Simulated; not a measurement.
Molecular dynamics of Cs3CeCl6

input.yaml

```yaml
crystal:
  lattice:
    - [12.102533, 0.0, 0.0]
    - [0.0, 12.102533, 0.0]
    - [0.0, 0.0, 12.102533]
  atoms:
    - { symbol: Cs, position: [0.7475073, 0.72884523, 0.72798492] }
    - { symbol: Cs, position: [0.23394122, 0.21167343, 0.36601134] }
    - { symbol: Cs, position: [0.44724, 0.52354379, 0.44321813] }
    - { symbol: Ce, position: [0.02681334, 0.00725898, -0.02794158] }
    - { symbol: Cl, position: [0.15723768, 0.42674262, 0.56788866] }
    - { symbol: Cl, position: [0.42640193, 0.35997432, 0.09081227] }
    - { symbol: Cl, position: [0.72100699, 0.45007332, 0.5709494] }
    - { symbol: Cl, position: [0.5116969, 0.24784814, 0.4082701] }
    - { symbol: Cl, position: [0.47829199, 0.76844649, 0.40729051] }
    - { symbol: Cl, position: [0.50537216, 0.67049766, 0.76219526] }
    - { symbol: Cs, position: [0.21590498, 0.28825755, 0.79865052] }
    - { symbol: Cs, position: [0.84029632, 0.86030346, 0.25447281] }
    - { symbol: Cs, position: [0.04332407, -0.08356201, 0.49864941] }
    - { symbol: Ce, position: [0.50729899, 0.53099886, -0.04284786] }
    - { symbol: Cl, position: [0.72101823, -0.06234322, 0.54552899] }
    - { symbol: Cl, position: [0.07175618, 0.03182409, 0.20736189] }
    - { symbol: Cl, position: [0.30015348, -0.05214643, 0.56950296] }
    - { symbol: Cl, position: [-0.14979853, 0.67157667, 0.49928909] }
    - { symbol: Cl, position: [0.00360073, 0.2018969, 0.52496443] }
    - { symbol: Cl, position: [-0.03270006, -0.14272756, 0.79654467] }
    - { symbol: Cs, position: [0.28434799, 0.78617515, 0.22762377] }
    - { symbol: Cs, position: [0.77583916, 0.21578304, 0.69573076] }
    - { symbol: Cs, position: [-0.04005776, 0.48125674, 0.09697587] }
    - { symbol: Ce, position: [0.49643473, -0.01191795, 0.48029894] }
    - { symbol: Cl, position: [0.73848914, 0.49034892, -0.04669991] }
    - { symbol: Cl, position: [-0.02274331, 0.56053933, 0.75147286] }
    - { symbol: Cl, position: [0.31004272, 0.57852281, 0.02372684] }
    - { symbol: Cl, position: [-0.0463933, 0.19814389, -0.0889113] }
    - { symbol: Cl, position: [0.10478628, 0.77442895, 0.05871607] }
    - { symbol: Cl, position: [0.01728857, 0.50084931, 0.3487513] }
    - { symbol: Cs, position: [0.73528665, 0.28987041, 0.30962817] }
    - { symbol: Cs, position: [0.25493474, 0.75056202, 0.75334298] }
    - { symbol: Cs, position: [0.52551573, -0.0232103, -0.07778667] }
    - { symbol: Ce, position: [-0.06627465, 0.45532755, 0.56396425] }
    - { symbol: Cl, position: [0.26571497, 0.04864775, -0.0540358] }
    - { symbol: Cl, position: [0.53575128, 0.11370041, 0.67184393] }
    - { symbol: Cl, position: [0.819797, -0.04251068, 0.01702366] }
    - { symbol: Cl, position: [0.55033679, 0.72638674, 0.06718598] }
    - { symbol: Cl, position: [0.50325759, 0.37402207, -0.20842113] }
    - { symbol: Cl, position: [0.41060424, 0.06712408, 0.25929706] }
basis:
  ecutwfc: 420.0
kpoints:
  mp_grid: { grid: [1, 1, 1] }
hamiltonian:
  xc: pbe
scf:
  occupations: { method: fermi_dirac, width: 0.05 }
  lower_state_search: "off"
md:
  timestep: 2
  n_steps: 190
  ensemble: nvt_langevin
  temperature: 1560.0
  initial_velocities: maxwell_boltzmann
  seed: 932757
  friction: 0.005
```

Launched with:

```bash
$ dft run input.yaml --threads 4 --pin off --max-ram 10240MiB --backend cpu --events-out ev --progress --plain --runs-dir out
```

It goes on from the last frame of an earlier run, with new velocities.

Output, in part (step lines):

```
md step     0: t =     0.00 fs  T =  1521.0 K  F+E_penalty+E_count = -120335.90081215 eV  E_kin = 7.864178 eV  (48 SCF iters)
md step     1: t =     2.00 fs  T =  1538.9 K  F+E_penalty+E_count = -120335.94130336 eV  E_kin = 7.956669 eV  (22 SCF iters)
md step     2: t =     4.00 fs  T =  1489.0 K  F+E_penalty+E_count = -120335.97875629 eV  E_kin = 7.698905 eV  (22 SCF iters)
md step     3: t =     6.00 fs  T =  1456.1 K  F+E_penalty+E_count = -120336.01491704 eV  E_kin = 7.528538 eV  (21 SCF iters)
md step     4: t =     8.00 fs  T =  1460.5 K  F+E_penalty+E_count = -120336.05539019 eV  E_kin = 7.551303 eV  (23 SCF iters)
md step     5: t =    10.00 fs  T =  1465.3 K  F+E_penalty+E_count = -120336.09826451 eV  E_kin = 7.576256 eV  (13 SCF iters)
md step     6: t =    12.00 fs  T =  1488.2 K  F+E_penalty+E_count = -120336.14295464 eV  E_kin = 7.694626 eV  (13 SCF iters)
md step     7: t =    14.00 fs  T =  1428.8 K  F+E_penalty+E_count = -120336.18803702 eV  E_kin = 7.387515 eV  (13 SCF iters)
[... lines left out ...]
```

The steps, from the saved trajectory:

```json
{"time (fs)": "0.0", "T (K)": "1521", "potential energy less start (eV)": "0.000"}
{"time (fs)": "12.0", "T (K)": "1488", "potential energy less start (eV)": "-0.242"}
{"time (fs)": "24.0", "T (K)": "1424", "potential energy less start (eV)": "-0.476"}
{"time (fs)": "36.0", "T (K)": "1426", "potential energy less start (eV)": "-0.753"}
{"time (fs)": "48.0", "T (K)": "1496", "potential energy less start (eV)": "-1.059"}
{"time (fs)": "60.0", "T (K)": "1584", "potential energy less start (eV)": "-1.257"}
{"time (fs)": "72.0", "T (K)": "1551", "potential energy less start (eV)": "-1.109"}
{"time (fs)": "84.0", "T (K)": "1486", "potential energy less start (eV)": "-0.812"}
{"time (fs)": "96.0", "T (K)": "1405", "potential energy less start (eV)": "-0.703"}
{"time (fs)": "108.0", "T (K)": "1378", "potential energy less start (eV)": "-0.805"}
{"time (fs)": "120.0", "T (K)": "1434", "potential energy less start (eV)": "-1.127"}
{"time (fs)": "132.0", "T (K)": "1620", "potential energy less start (eV)": "-1.407"}
{"time (fs)": "144.0", "T (K)": "1669", "potential energy less start (eV)": "-1.347"}
{"time (fs)": "156.0", "T (K)": "1592", "potential energy less start (eV)": "-0.967"}
{"time (fs)": "168.0", "T (K)": "1491", "potential energy less start (eV)": "-0.890"}
{"time (fs)": "180.0", "T (K)": "1441", "potential energy less start (eV)": "-0.814"}
{"time (fs)": "192.0", "T (K)": "1345", "potential energy less start (eV)": "-0.683"}
{"time (fs)": "204.0", "T (K)": "1349", "potential energy less start (eV)": "-0.451"}
{"time (fs)": "216.0", "T (K)": "1286", "potential energy less start (eV)": "-0.404"}
{"time (fs)": "228.0", "T (K)": "1233", "potential energy less start (eV)": "-0.632"}
{"time (fs)": "240.0", "T (K)": "1436", "potential energy less start (eV)": "-1.213"}
{"time (fs)": "252.0", "T (K)": "1393", "potential energy less start (eV)": "-1.765"}
{"time (fs)": "264.0", "T (K)": "1594", "potential energy less start (eV)": "-1.954"}
{"time (fs)": "276.0", "T (K)": "1642", "potential energy less start (eV)": "-1.685"}
{"time (fs)": "288.0", "T (K)": "1500", "potential energy less start (eV)": "-0.922"}
{"time (fs)": "300.0", "T (K)": "1388", "potential energy less start (eV)": "-0.061"}
{"time (fs)": "312.0", "T (K)": "1331", "potential energy less start (eV)": "-0.500"}
{"time (fs)": "324.0", "T (K)": "1345", "potential energy less start (eV)": "-1.287"}
{"time (fs)": "336.0", "T (K)": "1470", "potential energy less start (eV)": "-1.884"}
{"time (fs)": "348.0", "T (K)": "1449", "potential energy less start (eV)": "-2.214"}
{"time (fs)": "360.0", "T (K)": "1560", "potential energy less start (eV)": "-2.462"}
{"time (fs)": "372.0", "T (K)": "1760", "potential energy less start (eV)": "-2.654"}
```

The run went to its last step. A run of 0.38 ps of so small a system gives no equilibrium averages. Limits of this set-up: magnetic elements without spin.

Mean squared displacements from the first frame to the last, about the centre of mass: Cs 1.21 Å², Ce 0.58 Å², Cl 2.49 Å².

Last frame:

```xyz
40
Lattice="12.1025 0.0000 0.0000 0.0000 12.1025 0.0000 0.0000 0.0000 12.1025" Properties=species:S:1:pos:R:3
Cs 8.984 9.556 9.636
Cs 2.388 2.221 4.942
Cs 6.154 7.411 6.738
Ce 0.366 -0.404 -0.067
Cl 2.452 5.937 6.675
Cl 5.233 5.696 3.487
Cl 9.216 5.681 6.093
Cl 6.020 2.606 6.456
Cl 6.111 9.464 4.605
Cl 5.402 5.878 9.767
Cs 2.983 2.995 10.069
Cs 9.481 9.254 2.740
Cs -0.345 -0.289 5.566
Ce 5.644 6.187 0.198
Cl 8.732 0.093 4.824
Cl 0.829 -0.877 2.888
Cl 3.533 -0.720 6.552
Cl -1.477 8.930 6.838
Cl -0.518 3.439 6.766
Cl 0.854 -0.469 9.216
Cs 3.463 9.709 3.349
Cs 8.344 2.553 8.817
Cs -0.425 5.492 -0.039
Ce 6.082 -0.142 5.605
Cl 8.190 6.782 0.486
Cl -0.490 6.821 8.935
Cl 2.719 5.216 0.142
Cl 0.258 2.356 0.307
Cl -0.417 9.016 -0.104
Cl -0.378 7.325 3.619
Cs 8.105 4.466 3.403
Cs 2.365 8.454 9.232
Cs 6.364 0.208 -0.180
Ce -0.341 6.202 6.331
Cl 3.070 -0.560 -0.334
Cl 6.245 -1.153 8.224
Cl 9.718 0.122 -0.077
Cl 5.736 8.641 0.365
Cl 6.678 3.488 -0.391
Cl 5.288 0.828 3.075
```

Run time: 45 min on 4 threads of Arm Neoverse V1, on a shared host, peak memory 1.8 GiB.
